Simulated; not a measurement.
# AlGaAs₂ with one Li guest: a line through a two-coordinate scan, part 3 of 3

One line of a two-coordinate grid on AlGaAs₂ with one Li guest (13 atoms in the cell, cell charge +1): place of Li13 along a1 is varied, at place of Li13 along a2 = 0.667.

DFT PBEsol, scalar-relativistic, plane waves, PAW.

## 8. The run at (4/6, 4/6) of the map's two axes

The input, input.yaml:

```yaml
crystal:
  lattice:
    - [-2.0043598364, -1.1572176911, -6.5436546976]
    - [-6.0130795093, -3.4716530734, 0.0]
    - [-6.0130795093, 3.4716530734, 0.0]
  atoms:
    - { symbol: Al, position: [0.0007067391, 0.666431087, 0.6666666667] }
    - { symbol: Al, position: [0.0007067391, 0.3330977536, 0.3333333333] }
    - { symbol: Al, position: [0.0007067391, 0.9997644203, 0.0] }
    - { symbol: Ga, position: [0.4996101919, 0.1667966027, 0.6666666667] }
    - { symbol: Ga, position: [0.4996101919, 0.8334632694, 0.3333333333] }
    - { symbol: Ga, position: [0.4996101919, 0.500129936, 0.0] }
    - { symbol: As, position: [0.6250078732, 0.7916640423, 0.6666666667] }
    - { symbol: As, position: [0.6250078732, 0.4583307089, 0.3333333333] }
    - { symbol: As, position: [0.6250078732, 0.1249973756, 0.0] }
    - { symbol: As, position: [0.1246721957, 0.2917759348, 0.6666666667] }
    - { symbol: As, position: [0.1246721957, 0.9584426014, 0.3333333333] }
    - { symbol: As, position: [0.1246721957, 0.6251092681, 0.0] }
    - { symbol: Li, position: [0.7288648123, -0.076088942, 1.277578449] }
total_charge: 1
basis:
  ecutwfc: 420
kpoints:
  mp_grid: { grid: [4, 4, 4] }
hamiltonian:
  xc: pbesol
  pseudopotentials: { kind: paw, paw: { folder: soft_1 } }
scf:
  occupations: { method: gaussian, width: 0.05 }
output:
  forces: true
  stress: true
  eigenvalues: true
  write_density: true
  write_potential: true
  elf: true
  volumetric_format: npy
```

Command:

```console
> dft run input.yaml --threads 4 --pin off --max-ram 8192MiB --backend cpu --events-out ev --progress --plain --runs-dir out
```

The program printed, cut to the lines that bear on the results:

```text
Warning: <dir> the record states the generating functional pbe (its physics header spells it `PBE`), which answers neither for hamiltonian.xc's functional nor for the pbesol family's — results may be inconsistent (PPs are generated against a specific XC)
[...]
Warning: RAYON_NUM_THREADS=4 ignored (pool sized by the plan → 4); use --threads N
[...]
Pseudopotentials: kind: paw
Pseudopotential: Al, paw, valence charge 3, recommended cutoff 420 eV (normal), <dir>
Pseudopotential: Ga, paw, valence charge 13, recommended cutoff 420 eV (normal), <dir>
[...]
  atom   2  Al    -0.01731522     0.00314287    -0.14113821
  atom   3  Al     0.33523512    -0.69144285    -1.08450214
  atom   4  Ga    -0.05510843    -0.12166552     0.29582669
  atom   5  Ga     2.27122983     2.32051361     5.02333289
  atom   6  Ga    -0.17806230     0.02515268     0.36999141
  atom   7  As    -0.24488734     0.08963655    -0.02521912
  atom   8  As    -0.01742644    -0.09637666    -0.15981944
[...]
--- Stress (GPa, compression-positive) ---
        3.550375      -1.538447       2.347412
       -1.538443       8.064423       0.195183
        2.347412       0.195192       7.251618
  P = ⅓ Tr σ = 6.2888 GPa (62.888 kbar)
--- Band table (eV; the first three rows and the last of 36) ---
[...]
```

It took 39 s on 4 threads of Arm Neoverse V1, shared host; peak memory 1.1 GiB.

## 9. A run with other settings

input.yaml, as its differences from that of step 8:

```diff
@@ -19,5 +19,3 @@
     - { symbol: Li, position: [0.7288648123, -0.076088942, 1.277578449] }
-total_charge: 1
-basis:
-  ecutwfc: 420
+total_charge: 2
 kpoints:
@@ -29,9 +27,6 @@
   occupations: { method: gaussian, width: 0.05 }
+  n_extra_bands: 32
 output:
   forces: true
+  eigenvalues: true
   stress: true
-  eigenvalues: true
-  write_density: true
-  write_potential: true
-  elf: true
-  volumetric_format: npy
```

Command:

```console
> dft run input.yaml --threads 4 --pin off --max-ram 8192MiB --backend cpu --events-out ev --progress --plain --runs-dir out
```

The program printed, cut to the lines that bear on the results:

```text
Warning: <dir> the record states the generating functional pbe (its physics header spells it `PBE`), which answers neither for hamiltonian.xc's functional nor for the pbesol family's — results may be inconsistent (PPs are generated against a specific XC)
[...]
Warning: RAYON_NUM_THREADS=4 ignored (pool sized by the plan → 4); use --threads N
scf.n_extra_bands = 32 over 70 filled bands (N_el = 139.0): the run solves 102 bands
[...]
Pseudopotentials: kind: paw
Pseudopotential: Al, paw, valence charge 3, recommended cutoff 420 eV (normal), <dir>
[...]
  atom   2  Al    -0.05935685    -0.02424042    -0.09626924
  atom   3  Al     0.29055651    -0.72324079    -0.94661103
  atom   4  Ga    -0.16297184    -0.14991106     0.18493464
  atom   5  Ga     2.16781573     2.25656747     4.97310409
  atom   6  Ga    -0.19649504    -0.02277136     0.26522766
  atom   7  As    -0.17806314     0.19652916     0.11488630
  atom   8  As     0.06480145    -0.02906502    -0.00574924
[...]
--- Stress (GPa, compression-positive) ---
        4.726319      -1.739899       2.450584
       -1.739895       9.423480       0.313138
        2.450584       0.313146       8.621480
  P = ⅓ Tr σ = 7.5904 GPa (75.904 kbar)
--- Band table (eV; the first three rows and the last of 36) ---
[...]
```

It took 40 s on 4 threads of Arm Neoverse V1, shared host; peak memory 1.3 GiB.

## 10. Checking the result

The program finished normally, with warnings (pseudo functional mismatch). Its log warns: «<dir> the record states the generating functional pbe (its physics header spells it `PBE`) ...»

The suspect setting: total_charge is 2. The net charge is not the one intended, so the run treats another number of electrons.

The way back: set total_charge to 1.

| run | ending | energy change | pressure (GPa) | gap (eV) | force (eV/Å) | cycles | time |
| --- | --- | --- | --- | --- | --- | --- | --- |
| step 8 | converged | - | 6.3 | 0.60 | 8.80 | 10 | 39 s |
| altered | converged | not comparable | 7.6 | 0.00 | 8.85 | 14 | 40 s |

A change of charge puts the total energy on another scale; the pressure goes from 6.3 to 7.6 GPa, the Fermi level moves into a band, so no gap parts filled from empty levels (it was 0.60 eV) and the largest force goes from 8.80 to 8.85 eV/Å. A charged periodic cell is neutralised by a uniform background, so its energy and pressure also depend on the cell's size.

## 11. Grid point (5/6, 4/6) of the map's two axes

input.yaml, as its differences from that of step 8:

```diff
@@ -18,3 +18,3 @@
     - { symbol: As, position: [0.1246721957, 0.6251092681, 0.0] }
-    - { symbol: Li, position: [0.7288648123, -0.076088942, 1.277578449] }
+    - { symbol: Li, position: [0.895531479, -0.1872000531, 1.3331340045] }
 total_charge: 1
@@ -33,5 +33 @@
   eigenvalues: true
-  write_density: true
-  write_potential: true
-  elf: true
-  volumetric_format: npy
```

Command:

```console
> dft run input.yaml --threads 4 --pin off --max-ram 8192MiB --backend cpu --events-out ev --progress --plain --runs-dir out
```

The program printed, cut to the lines that bear on the results:

```text
Warning: <dir> the record states the generating functional pbe (its physics header spells it `PBE`), which answers neither for hamiltonian.xc's functional nor for the pbesol family's — results may be inconsistent (PPs are generated against a specific XC)
[...]
Warning: RAYON_NUM_THREADS=4 ignored (pool sized by the plan → 4); use --threads N
[...]
Pseudopotentials: kind: paw
Pseudopotential: Al, paw, valence charge 3, recommended cutoff 420 eV (normal), <dir>
Pseudopotential: Ga, paw, valence charge 13, recommended cutoff 420 eV (normal), <dir>
[...]
  atom   2  Al     0.11493118     0.06651284     0.10674890
  atom   3  Al     0.75245524    -2.35258405    -0.78387650
  atom   4  Ga     0.08770008    -0.15174965    -0.08381110
  atom   5  Ga     0.23845817     0.13805533     0.33545216
  atom   6  Ga    -0.08803255     0.15139174    -0.08406430
  atom   7  As     0.00924079    -0.13457205     0.07958332
  atom   8  As    -0.05729333    -0.03310019    -0.02065562
[...]
--- Stress (GPa, compression-positive) ---
        3.802503      -1.348800       1.373064
       -1.348798       5.368547       0.797565
        1.373064       0.797576       3.164881
  P = ⅓ Tr σ = 4.1120 GPa (41.120 kbar)
--- Band table (eV; the first three rows and the last of 36) ---
[...]
```

Run time: 29 s. Hardware: 4 threads of Arm Neoverse V1, shared host; peak memory 1.1 GiB.

## 12. The line in numbers

This closing draws on all 3 parts.

```
place of Li13 along a1  step  energy (eV)  slope (eV per unit fraction)  band gap on the k-mesh (eV)  largest force on an atom (eV/Å)
                 0.000     3         2.53                            −2                         0.76                             8.96
                 0.167     4         0.00                           −13                         0.89                             3.42
                 0.333     5         2.17                            54                         0.58                             8.88
                 0.667     8         2.28                           −52                         0.60                             8.80
                 0.833    11         0.33                            13                         0.82                             3.13
```

Energies count from the lowest point of the line. Slopes come from the forces (and the stress, where the cell changes), not from differences of energies.

| run | outcome |
| --- | --- |
| step 6, run with starting moments (against step 5) | refused |
| step 9, run with total_charge 2, n_extra_bands 32, ecutwfc left out (against step 8) | converged, 14 SCF cycles; not a sound result |

The lowest point of the line is at 0.167. The line crosses 2 dips; the next, at 0.833, lies 0.33 eV higher. The highest point computed, at 0.000, lies 2.53 eV above the lowest. This is one cut through a surface in two coordinates; the map's lowest point lies off it. The host is rigid and the atom is kept to this plane, so wells and barriers of the map are not those of diffusion. The cell is charged and small, and no correction for images or background is made.

These are semilocal Kohn-Sham gaps, which aren't the measured quantity. Such gaps usually fall short of the measured ones.
